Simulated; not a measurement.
# PbS: properties of a relaxed candidate, part 2 of 2

This session takes a relaxed cell of PbS and sets out to compute bands, density of states and charges, tighten the relaxation, test it by its phonons, get the carriers' masses and see how the gap depends on the functional.

DFT PBE, scalar-relativistic, plane waves, PAW. The steps go on from the part before.

### Step 5. Linear response at Γ

Contents of input.yaml:

```yaml
crystal:
  lattice:
    - [4.1266730568, 0.0, 0.0]
    - [-2.0633365284, 3.5738037003, 0.0]
    - [0.0, 0.0, 7.3569320825]
  atoms:
    - { symbol: Pb, position: [0.6666666667, 0.3333333333, 0.75] }
    - { symbol: Pb, position: [0.3333333333, 0.6666666667, 0.25] }
    - { symbol: S, position: [0.0, 0.0, 0.0] }
    - { symbol: S, position: [0.0, 0.0, 0.5] }
basis:
  ecutwfc: 420
kpoints:
  mp_grid: { grid: [12, 12, 6] }
hamiltonian:
  xc: pbe
scf:
  occupations: { method: fixed }
output:
  eigenvalues: true
phonons:
  method: dfpt
  eigenvectors: true
```

Launch:

```sh
dft run input.yaml --threads 1 --pin off --max-ram 2560MiB --backend cpu --events-out ev --progress --plain --runs-dir out
```

What it wrote:

```text
Warning: RAYON_NUM_THREADS=1 ignored (pool sized by the plan → 1); use --threads N
Engine: dft, aarch64-unknown-linux-gnu
Pseudopotentials: kind: paw
Pseudopotential: Pb, paw, valence charge 14, recommended cutoff 420 eV (normal), Pb.paw
Pseudopotential: S, paw, valence charge 6, recommended cutoff 420 eV (normal), S.paw
Functional definition: PBE
  parameter kappa = 0.804
  parameter beta = 0.06672455060314922
  exchange = pbe_x(kappa = kappa, mu = beta*pi^2/3)
  correlation = pbe_c(beta = beta)
Crystal: 4 atoms, lattice volume = 108.499 Å³
Basis set: ecut = 420 eV, 2101 PW (Γ), exchange–correlation on 60×60×100 points (8 copies of the dense FFT grid, shifted against one another)
Bands: 24, of which v1, the nominal top of the filled ones, is band 20 counted from 1 (19 counted from 0)
Symmetry: 24 space group operations
k-points: 242 of 864 (irreducible under 2 space group operations, time reversal used)
Non-local potential: Pb, projectors of the file, l = 0: 2, l = 1: 2, l = 2: 2, l = 3: 2
Non-local potential: S, projectors of the file, l = 0: 2, l = 1: 2, l = 2: 2
PAW form: soft (Blöchl's): semilocal exchange-correlation on the pseudo side does not see the compensation charge
PAW one-centre angular grid: Pb, 590 points (default); XC on 64 Gauss nodes
PAW one-centre angular grid: S, 110 points (default); XC on 64 Gauss nodes
Initial density: superposition of atomic densities (neutral atoms: chi_scale 0, normalization atom), corrected by the library's trained network
Initial wavefunctions: pseudopotential atomic-orbital guess
Functional: x = pbe(κ = 0.804, μ = 0.2195149727645171), c = pbe(β = 0.06672455060314922)
SCF iter   1: F=—  HF=-25618.814033 eV  |F-HF|=—  |Δ(HF+E_count)|=         —  Δρ=7.50e-4  dr2=3.45e-4  ethr=1.77e-3  ⟨swp⟩=5.0  Hψ=23107  notcnv=0  defer=416
preconditioner: auto → Resta (q_TF=auto, 2.310 Å⁻¹)  ε∞=3.7  [insulator: Δε(μ)=0.248 eV  Ē_g=13.690 eV  n_scr=22 (ndim 8)  ℏωp=22.5 eV  f_vac=0.004  ε∞_Penn≈3.7]
SCF iter   2: F=—  HF=-25618.812379 eV  |F-HF|=—  |Δ(HF+E_count)|=   1.65e-3  Δρ=4.95e-4  dr2=1.70e-4  ethr=8.63e-7  ⟨swp⟩=2.4  Hψ=13309  notcnv=0  defer=480
SCF iter   3: F=—  HF=-25618.812699 eV  |F-HF|=—  |Δ(HF+E_count)|=   3.20e-4  Δρ=1.63e-4  dr2=1.95e-5  ethr=4.25e-7  ⟨swp⟩=2.0  Hψ=11136  notcnv=0  defer=480
SCF iter   4: F=—  HF=-25618.812732 eV  |F-HF|=—  |Δ(HF+E_count)|=   3.22e-5  Δρ=8.23e-5  dr2=5.46e-6  ethr=4.87e-8  ⟨swp⟩=2.0  Hψ=7915  notcnv=0  defer=299
SCF iter   5: F=—  HF=-25618.812734 eV  |F-HF|=—  |Δ(HF+E_count)|=   2.48e-6  Δρ=3.07e-5  dr2=8.58e-7  ethr=1.37e-8  ⟨swp⟩=2.1  Hψ=10380  notcnv=0  defer=14
SCF iter   6: F=—  HF=-25618.812734 eV  |F-HF|=—  |Δ(HF+E_count)|=   3.39e-7  Δρ=7.22e-6  dr2=5.01e-8  ethr=2.14e-9  ⟨swp⟩=2.0  Hψ=10627  notcnv=0  defer=1
SCF iter   7: F=—  HF=-25618.812734 eV  |F-HF|=—  |Δ(HF+E_count)|=   1.83e-9  Δρ=2.43e-6  dr2=5.10e-9  ethr=1.25e-10  ⟨swp⟩=3.0  Hψ=10669  notcnv=0  defer=1
SCF iter   8: F=—  HF=-25618.812734 eV  |F-HF|=—  |Δ(HF+E_count)|=   1.63e-9  Δρ=6.71e-7  dr2=3.54e-10  ethr=1.28e-11  ⟨swp⟩=2.1  Hψ=9793  notcnv=0  defer=1
SCF iter   9: F=-25618.812734 eV  HF=-25618.812734 eV  |F-HF|=1.46e-11  |Δ(HF+E_count)|=  1.09e-10  Δρ=1.09e-7  dr2=1.01e-11  ethr=1.00e-12  ⟨swp⟩=8.5  Hψ=35360  notcnv=0
SCF 1 converged in 9 iterations: F = -25618.812734 eV  dr2 = 1.01e-11
DFPT response loops at Γ: preconditioner auto → Resta (q_TF=auto, 2.310 Å⁻¹)  ε∞=15.5 (no band partly filled); β = 1.00, the filter's whole step (`scf.mixing.beta` (0.50) is not read by the response loops at its default; to damp them type it under 1.00, their step now; it binds the ground state too); Broyden in place of MSR1
the response loops of the zone centre start from zero, take more passes and end by a threshold: the memory limit or budget leaves too little room for the subspace of the ground state's own states beside the solves, or none could be made (phonons.method)
```

Wall time 3.3 min (1 thread of Arm Neoverse V1, shared host).

It was stopped at the time limit.

### Step 6. Seeking the band edges over the whole zone

Contents of input.yaml:

```yaml
crystal:
  lattice:
    - [4.1285688056, 0.0, 0.0]
    - [-2.0642844028, 3.5754454669, 0.0]
    - [0.0, 0.0, 7.3562728277]
  atoms:
    - { symbol: Pb, position: [0.6666666667, 0.3333333333, 0.75] }
    - { symbol: Pb, position: [0.3333333333, 0.6666666667, 0.25] }
    - { symbol: S, position: [0.0, 0.0, 0.0] }
    - { symbol: S, position: [0.0, 0.0, 0.5] }
basis:
  ecutwfc: 420
kpoints:
  mp_grid: { grid: [12, 12, 6] }
  band_path: { path: [VBM, CBM], npoints: 2 }
hamiltonian:
  xc: pbe
scf:
  occupations: { method: gaussian, width: 0.01 }
output:
  forces: false
  stress: false
  eigenvalues: true
checkpoint:
  read: start.run
  write: ck
  compress: false
  write_wavefunctions: false
  write_every: 100000
```

Launch:

```sh
dft run input.yaml --threads 1 --pin off --max-ram 2560MiB --backend cpu --events-out ev --progress --plain --runs-dir out
```

What it wrote, shortened:

```text
Warning: checkpoint.read: basis.xc_grid differs: saved 2, current 1 (points along each axis for each point of the dense box; where the key is left out runs that use forces, runs that use the stress, dielectric runs by a finite field, finite-displacement phonons, runs of [...]
Warning: RAYON_NUM_THREADS=1 ignored (pool sized by the plan → 1); use --threads N
[...]
[... 4 set-up lines as earlier in the session ...]
[...]
Crystal: 4 atoms, lattice volume = 108.589 Å³
Basis set: ecut = 420 eV, 2101 PW (Γ)
Bands: 24, of which v1, the nominal top of the filled ones, is band 20 counted from 1 (19 counted from 0)
[... 2 set-up lines as earlier in the session ...]
k-points: 76 of 864
[...]
SCF iter   1: F=—  HF=-25618.812771 eV  |F-HF|=—  |Δ(HF+E_count)|=         —  Δρ=6.77e-6  dr2=5.29e-8  ethr=1.56e-7  ⟨swp⟩=3.4  Hψ=14455  notcnv=0
[...]
SCF iter   2: F=-25618.812770 eV  HF=-25618.812770 eV  |F-HF|=1.75e-9  |Δ(HF+E_count)|=   5.38e-8  Δρ=2.54e-6  dr2=7.86e-9  ethr=1.32e-10  ⟨swp⟩=4.5  Hψ=6267  notcnv=0
[...]
NSCF: frozen V_eff on 28 k-points
NSCF: frozen V_eff on 28 k-points
NSCF: frozen V_eff on 28 k-points
NSCF: frozen V_eff on 26 k-points
NSCF: frozen V_eff on 10 k-points
NSCF: frozen V_eff on 8 k-points
NSCF: frozen V_eff on 8 k-points
NSCF: frozen V_eff on 8 k-points
NSCF: frozen V_eff on 8 k-points
NSCF: frozen V_eff on 3 k-points
SCF converged after 2 iterations
Free energy (F): -25618.812770 eV
[...]
E sigma→0 (E₀):  -25618.812770 eV
Fermi energy:    7.769262 eV
[...]
--- Band table (eV; the first three rows and the last of 76) ---
  k-point 0: bands = ["-8.9996", "-8.9996", "-8.9925", "-8.9925", "-8.9599", "-8.9506", "-8.9380", "-8.9380", "-8.9238", "-8.9238", "-5.3889", "-4.2141", "-1.0931", "1.6140", "5.9007", "6.0209", "6.0209", "6.6371", "6.6371", "7.6419", "9.0466", "10.3604", "10.3604", "12.8093"]
[...]
```

It took 15 s on 1 thread of Arm Neoverse V1, shared host; peak memory 0.41 GiB.

start.run is the saved state of the run that this one goes on from.

### Step 7. Eigenvalues a small step from each edge

input.yaml, as its differences from that of step 6:

```diff
@@ -14,3 +14,2 @@
   mp_grid: { grid: [12, 12, 6] }
-  band_path: { path: [VBM, CBM], npoints: 2 }
 hamiltonian:
@@ -23,2 +22,35 @@
   eigenvalues: true
+  eigenstates:
+    kpoints:
+      - [0.0, 0.0, 0.0]
+      - [0.013141643, -0.006570821, 0.0]
+      - [-0.013141643, 0.006570821, 0.0]
+      - [0.0, 0.011380996, 0.0]
+      - [0.0, -0.011380996, 0.0]
+      - [0.0, 0.0, 0.023415744]
+      - [0.0, 0.0, -0.023415744]
+      - [0.009292545, 0.003401307, 0.0]
+      - [-0.009292545, -0.003401307, 0.0]
+      - [0.009292545, -0.004646272, 0.016557431]
+      - [-0.009292545, 0.004646272, -0.016557431]
+      - [0.0, 0.00804758, 0.016557431]
+      - [0.0, -0.00804758, -0.016557431]
+      - [0.007587331, 0.002777156, 0.013519086]
+      - [-0.007587331, -0.002777156, -0.013519086]
+      - [0.0, 0.5, 0.0]
+      - [0.013141643, 0.493429179, 0.0]
+      - [-0.013141643, 0.506570821, 0.0]
+      - [0.0, 0.511380996, 0.0]
+      - [0.0, 0.488619004, 0.0]
+      - [0.0, 0.5, 0.023415744]
+      - [0.0, 0.5, -0.023415744]
+      - [0.009292545, 0.503401307, 0.0]
+      - [-0.009292545, 0.496598693, 0.0]
+      - [0.009292545, 0.495353728, 0.016557431]
+      - [-0.009292545, 0.504646272, -0.016557431]
+      - [0.0, 0.50804758, 0.016557431]
+      - [0.0, 0.49195242, -0.016557431]
+      - [0.007587331, 0.502777156, 0.013519086]
+      - [-0.007587331, 0.497222844, -0.013519086]
+    e_range: [-1.75522, 1.75522]
 checkpoint:
```

Launch:

```sh
dft run input.yaml --threads 1 --pin off --max-ram 2560MiB --backend cpu --events-out ev --progress --plain --runs-dir out
```

What it wrote, shortened:

```text
Warning: checkpoint.read: basis.xc_grid differs: saved 2, current 1 (points along each axis for each point of the dense box; where the key is left out runs that use forces, runs that use the stress, dielectric runs by a finite field, finite-displacement phonons, runs of [...]
Warning: RAYON_NUM_THREADS=1 ignored (pool sized by the plan → 1); use --threads N
[...]
[... 4 set-up lines as earlier in the session ...]
[...]
Crystal: 4 atoms, lattice volume = 108.589 Å³
Basis set: ecut = 420 eV, 2101 PW (Γ)
Bands: 24, of which v1, the nominal top of the filled ones, is band 20 counted from 1 (19 counted from 0)
[... 2 set-up lines as earlier in the session ...]
k-points: 76 of 864
[...]
SCF iter   1: F=—  HF=-25618.812771 eV  |F-HF|=—  |Δ(HF+E_count)|=         —  Δρ=6.77e-6  dr2=5.29e-8  ethr=1.56e-7  ⟨swp⟩=3.4  Hψ=14455  notcnv=0
[...]
SCF iter   2: F=-25618.812770 eV  HF=-25618.812770 eV  |F-HF|=1.75e-9  |Δ(HF+E_count)|=   5.38e-8  Δρ=2.54e-6  dr2=7.86e-9  ethr=1.32e-10  ⟨swp⟩=4.5  Hψ=6267  notcnv=0
[...]
NSCF: frozen V_eff on 30 k-points
SCF converged after 2 iterations
Free energy (F): -25618.812770 eV
[...]
E sigma→0 (E₀):  -25618.812770 eV
Fermi energy:    7.769262 eV
[...]
--- Band table (eV; the first three rows and the last of 76) ---
  k-point 0: bands = ["-8.9996", "-8.9996", "-8.9925", "-8.9925", "-8.9599", "-8.9506", "-8.9380", "-8.9380", "-8.9238", "-8.9238", "-5.3889", "-4.2141", "-1.0931", "1.6140", "5.9007", "6.0209", "6.0209", "6.6371", "6.6371", "7.6419", "9.0466", "10.3604", "10.3604", "12.8093"]
[...]
```

It took 11 s on 1 thread of Arm Neoverse V1, shared host; peak memory 0.41 GiB.

The search puts the valence top at k = (0.000, 0.000, 0.000) and the conduction bottom at (0.000, 0.500, 0.000), 0.26 eV apart.

Effective masses from the curvature, by central differences over 0.02 1/Å, in electron masses along Cartesian directions (n/a: flat, of the wrong sign, or not an extremum):

```tsv
carrier	band	x	y	z	[110]	[101]	[011]	[111]
hole	20	0.20	0.20	0.23	0.20	0.21	0.21	0.21
electron	21	0.26	0.12	0.10	0.16	0.15	0.11	0.14
```

Spin-orbit coupling is left out. With atoms this heavy it splits and remixes the bands at the edges, so these masses, of holes above all, would change.

### Step 8. The same geometry with PBEsol

Contents of input.yaml:

```yaml
crystal:
  lattice:
    - [4.1285688056, 0.0, 0.0]
    - [-2.0642844028, 3.5754454669, 0.0]
    - [0.0, 0.0, 7.3562728277]
  atoms:
    - { symbol: Pb, position: [0.6666666667, 0.3333333333, 0.75] }
    - { symbol: Pb, position: [0.3333333333, 0.6666666667, 0.25] }
    - { symbol: S, position: [0.0, 0.0, 0.0] }
    - { symbol: S, position: [0.0, 0.0, 0.5] }
basis:
  ecutwfc: 420
kpoints:
  mp_grid: { grid: [12, 12, 6] }
  band_path:
    path:
      - [[0.0, 0.0, 0.0], [0.5, 0.0, 0.0], [0.33333333, 0.33333333, 0.0], [0.0, 0.0, 0.0], [0.0, 0.0, 0.5], [0.5, 0.0, 0.5], [0.33333333, 0.33333333, 0.5], [0.0, 0.0, 0.5]]
      - [[0.5, 0.0, 0.5], [0.5, 0.0, 0.0]]
      - [[0.33333333, 0.33333333, 0.5], [0.33333333, 0.33333333, 0.0]]
    npoints: 14
hamiltonian:
  xc: pbesol
scf:
  occupations: { method: gaussian, width: 0.01 }
  n_extra_bands: 10
output:
  forces: true
  stress: true
  eigenvalues: true
  populations: true
  dos: { projected: true, de: 0.02, nscf_kmesh: { grid: [15, 15, 8] } }
  bader: true
  write_density: true
  write_potential: true
  elf: true
  volumetric_format: npy
```

Launch:

```sh
dft run input.yaml --threads 1 --pin off --max-ram 2560MiB --backend cpu --events-out ev --progress --plain --runs-dir out
```

What it wrote:

```text
Warning: RAYON_NUM_THREADS=1 ignored (pool sized by the plan → 1); use --threads N
scf.n_extra_bands = 10 over 20 filled bands (N_el = 40.0): the run solves 30 bands
[... 4 set-up lines as earlier in the session ...]
Functional definition: PBEsol
  exchange = pbesol_x
  correlation = pbesol_c
Crystal: 4 atoms, lattice volume = 108.589 Å³
Basis set: ecut = 420 eV, 2101 PW (Γ), exchange–correlation on 60×60×100 points (8 copies of the dense FFT grid, shifted against one another)
Bands: 30, of which v1, the nominal top of the filled ones, is band 20 counted from 1 (19 counted from 0)
[... 2 set-up lines as earlier in the session ...]
k-points: 76 of 864
[... 3 set-up lines as earlier in the session ...]
PAW frozen core: Pb, regenerated for the run's functional, and the local potential with it (the file was generated under x = pbe(κ = 0.804, μ = 0.2195149727645171), c = pbe(β = 0.06672455060314922))
PAW frozen core: S, regenerated for the run's functional, and the local potential with it (the file was generated under x = pbe(κ = 0.804, μ = 0.2195149727645171), c = pbe(β = 0.06672455060314922))
[... 4 set-up lines as earlier in the session ...]
Functional: x = pbesol(κ = 0.804, μ = 0.12345679012345678), c = pbesol(β = 0.046)
SCF iter   1: F=—  HF=-25281.494591 eV  |F-HF|=—  |Δ(HF+E_count)|=         —  Δρ=4.78e-3  dr2=4.79e-2  ethr=1.77e-3  ⟨swp⟩=7.4  Hψ=11660  notcnv=0  defer=19
preconditioner: auto → Resta (q_TF=auto, 2.310 Å⁻¹)  ε∞=3.0  [insulator: Δε(μ)=0.075 eV  Ē_g=16.138 eV  σ=0.010 eV  W_gap=1.00  n_scr=22 (ndim 8)  ℏωp=22.5 eV  f_vac=0.004  D(μ)=0.00/eV (n_scr^D=0)  ε∞_Penn≈3.0]
SCF iter   2: F=—  HF=-25281.482606 eV  |F-HF|=—  |Δ(HF+E_count)|=   1.20e-2  Δρ=2.50e-3  dr2=1.34e-2  ethr=1.20e-4  ⟨swp⟩=1.9  Hψ=3205  notcnv=0  defer=222
SCF iter   3: F=—  HF=-25281.479413 eV  |F-HF|=—  |Δ(HF+E_count)|=   3.19e-3  Δρ=4.16e-4  dr2=2.42e-4  ethr=3.36e-5  ⟨swp⟩=2.3  Hψ=3119  notcnv=0  defer=249
SCF iter   4: F=—  HF=-25281.479369 eV  |F-HF|=—  |Δ(HF+E_count)|=   4.40e-5  Δρ=1.04e-4  dr2=1.11e-5  ethr=6.06e-7  ⟨swp⟩=2.0  Hψ=3736  notcnv=0  defer=249
SCF iter   5: F=—  HF=-25281.479403 eV  |F-HF|=—  |Δ(HF+E_count)|=   3.38e-5  Δρ=4.25e-5  dr2=1.36e-6  ethr=2.77e-8  ⟨swp⟩=2.5  Hψ=2807  notcnv=0  defer=249
SCF iter   6: F=-25281.479402 eV  HF=-25281.479402 eV  |F-HF|=1.75e-8  |Δ(HF+E_count)|=   2.64e-7  Δρ=3.38e-6  dr2=1.34e-8  ethr=2.50e-10  ⟨swp⟩=12.9  Hψ=17297  notcnv=0
SCF 1 converged in 6 iterations: F = -25281.479402 eV  dr2 = 1.34e-8
NSCF: frozen V_eff on 129 k-points
NSCF: frozen V_eff on 135 k-points
SCF converged after 6 iterations
Free energy (F): -25281.479402 eV
Harris-Foulkes:  -25281.479402 eV  (|F-HF|=1.75e-8)
Internal energy: -25281.479402 eV  (E = F + TS)
E sigma→0 (E₀):  -25281.479402 eV
Fermi energy:    7.582321 eV
--- Per-component energies (eV) ---
  E_band       = -133.627179
  E_kinetic    = 784.046637
  E_local      = -2508.958922  (includes V_loc(G=0)·N_el)
  E_nonlocal   = 761.335745
  E_hartree    = 970.697997
  E_xc         = -629.782666
  E_vxc        = -439.152276  (∫ρ·V_xc dr)
  E_paw        = -21674.731837  (= ΣΔE_a)
  E_vpaw       = -672.294107  (= ΣTr[D̂ρ^β])
  E_aug_tail   = 0.000097  (compensation charges beyond the density's cutoff)
  E_ewald      = -2984.334585
  E_core_change = 0.248132  (= ΣΔE_core)
  E_smearing   = -0.000000  (= −TS)
  E_closure    = -0.000000  (closes the sum)
  Σ components = -25281.479402   (vs F -25281.479402, Δ=0.00e0)
--- Forces (eV/Å), atoms counted from 1 ---
  atom   1  Pb     0.00000000     0.00000000     0.00000000
  atom   2  Pb     0.00000000    -0.00000000     0.00000000
  atom   3  S      0.00000000    -0.00000000    -0.00000000
  atom   4  S      0.00000000    -0.00000000     0.00000000
  max |Σ_I F_I| component: 1.97e-31 eV/Å
--- Stress (GPa, compression-positive) ---
       -2.791921      -0.000000       0.000000
       -0.000000      -2.791921       0.000000
        0.000000       0.000000      -3.035254
  P = ⅓ Tr σ = -2.8730 GPa (-28.730 kbar)
--- Band table (eV; the first three rows and the last of 76) ---
  k-point 0: bands = ["-9.0592", "-9.0592", "-9.0519", "-9.0519", "-9.0201", "-9.0106", "-8.9996", "-8.9996", "-8.9850", "-8.9850", "-5.5301", "-4.3327", "-1.2755", "1.4590", "5.7563", "5.8863", "5.8863", "6.5125", "6.5125", "7.5034", "8.8067", "10.1651", "10.1651", "12.6338", "12.6338", "12.9590", "13.1527", "14.7421", "15.1530", "15.1530"]
  k-point 1: bands = ["-9.0591", "-9.0591", "-9.0527", "-9.0527", "-9.0194", "-9.0112", "-8.9983", "-8.9983", "-8.9856", "-8.9856", "-5.4745", "-4.4591", "-1.0647", "1.2746", "5.8232", "5.9196", "5.9196", "6.4579", "6.4579", "7.2199", "9.1872", "10.2958", "10.2958", "12.3670", "12.3670", "12.4527", "13.6509", "14.8254", "15.2652", "15.2652"]
  k-point 2: bands = ["-9.0584", "-9.0584", "-9.0547", "-9.0547", "-9.0175", "-9.0128", "-8.9949", "-8.9949", "-8.9877", "-8.9877", "-5.3118", "-4.7467", "-0.5364", "0.7852", "6.0150", "6.0150", "6.0188", "6.3215", "6.3215", "6.7499", "9.9401", "10.6577", "10.6577", "11.6725", "11.7952", "11.7952", "14.5201", "15.0528", "15.5892", "15.5892"]
  k-point 75: bands = ["-9.0698", "-9.0698", "-9.0265", "-9.0265", "-9.0246", "-9.0246", "-9.0213", "-9.0213", "-8.9702", "-8.9702", "-3.9703", "-3.9703", "-0.2774", "-0.2774", "3.5353", "3.5353", "4.7707", "4.7707", "6.7278", "6.7278", "8.7213", "8.7213", "12.0235", "12.0235", "12.0784", "12.0784", "14.8129", "14.8129", "17.2529", "17.2529"]
--- Löwdin populations: 4 sites ---
  site symbol       q [e]
     0     Pb     13.5038
     1     Pb     13.5038
     2      S      6.4359
     3      S      6.4359
  spilling = 0.003016 (of n_electrons = 40.000000)
--- Bader charges: 4 sites ---
  site symbol  charge [e]  shift [e]
     0     Pb      0.9597     0.0000
     1     Pb      0.9597     0.0000
     2      S     -0.9597     0.0000
     3      S     -0.9597     0.0000
  estimated error of the sums over rays = 2.4e-4 e
```

It took 58 s on 1 thread of Arm Neoverse V1, shared host.

The SCF converged, but the job hit its time limit in the analysis after it, so its record is incomplete and it isn't used below.

### Step 9. Outcome

The summary covers parts 1 to 2.

```
                                     quantity                                         value
                                          gap                 0.26 eV, indirect on the path
                                Bader charges                           Pb +0.99, S -0.99 e
                            gap over the zone                             0.26 eV, indirect
valence top, conduction bottom (fractional k)  (0.000, 0.000, 0.000), (0.000, 0.500, 0.000)
                                  hole masses  0.20 to 0.23 m0 along the directions sampled
                              electron masses  0.10 to 0.26 m0 along the directions sampled
```

**Reading.** It has a gap of 0.26 eV, with the valence top at Γ and the conduction bottom at M on the path. Of the projected weight, the top eV of the valence band is S 3p (78 %), and the lowest eV of the conduction band Pb 6p (71 %). By Bader's charges (1.0 e at most) the bonding is polar. Electron masses come out at 0.10 to 0.26 and hole masses at 0.20 to 0.23 m0. These cover the sampled directions only. With so small a gap the bands are far from parabolic, so the masses hold only very near the edge. Spin-orbit coupling is left out, which matters for the bands of Pb.
